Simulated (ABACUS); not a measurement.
CdPd:

```
Cd Pd
1.0
     3.02760    0.00000    0.00000
     0.00000    3.02760    0.00000
     0.00000    0.00000    3.63100
Cd Pd
1 1
Cartesian
  0.0000 0.0000 0.0000
  1.5138 1.5138 1.8155
```

- Program: ABACUS 3.10.1
- Task: single point
- Functional: PBE
- Potentials or basis: PseudoDojo NC SR 0.4.1 PBE standard
- Cutoff: 1401 eV
- Density cutoff: 5606 eV
- Basis: plane waves
- k mesh: 9 × 9 × 7
- Occupations: fermi-dirac, width 0.05 eV
- Spin: no spin polarisation

On this cell: largest force under 0.003 eV/Å; band gap on the k mesh none (metal or under the smearing width).

The same run follows on a disturbed copy (atoms moved at random, drawn with an rms of 0.05 Å):

```
CELL_PARAMETERS angstrom
3.02760 0.00000 0.00000
0.00000 3.02760 0.00000
0.00000 0.00000 3.63100
ATOMIC_POSITIONS crystal
Cd 0.99706 0.99764 0.00069
Pd 0.49201 0.50367 0.48542
```

**Question.** What changes?

**Answer.** The energy (extrapolated to zero smearing) moves by +6.3 meV/atom; largest force 0.417 eV/Å; band gap on the k mesh none (metal or under the smearing width).

Forces on the atoms (eV/Å):
```
Cd  -0.075  0.090 -0.400
Pd   0.075 -0.090  0.400
```

Timing: of two timed runs behind this (PBE single point; inputs of 2 atoms), the shorter took 25 s of wall time and the longer 76 s, on 4 MPI ranks of Intel Xeon 6975P-C (Granite Rapids). Launch command: `OMP_NUM_THREADS=1 mpirun -np 4 abacus > log`. The hosts were shared, so the times are rough.
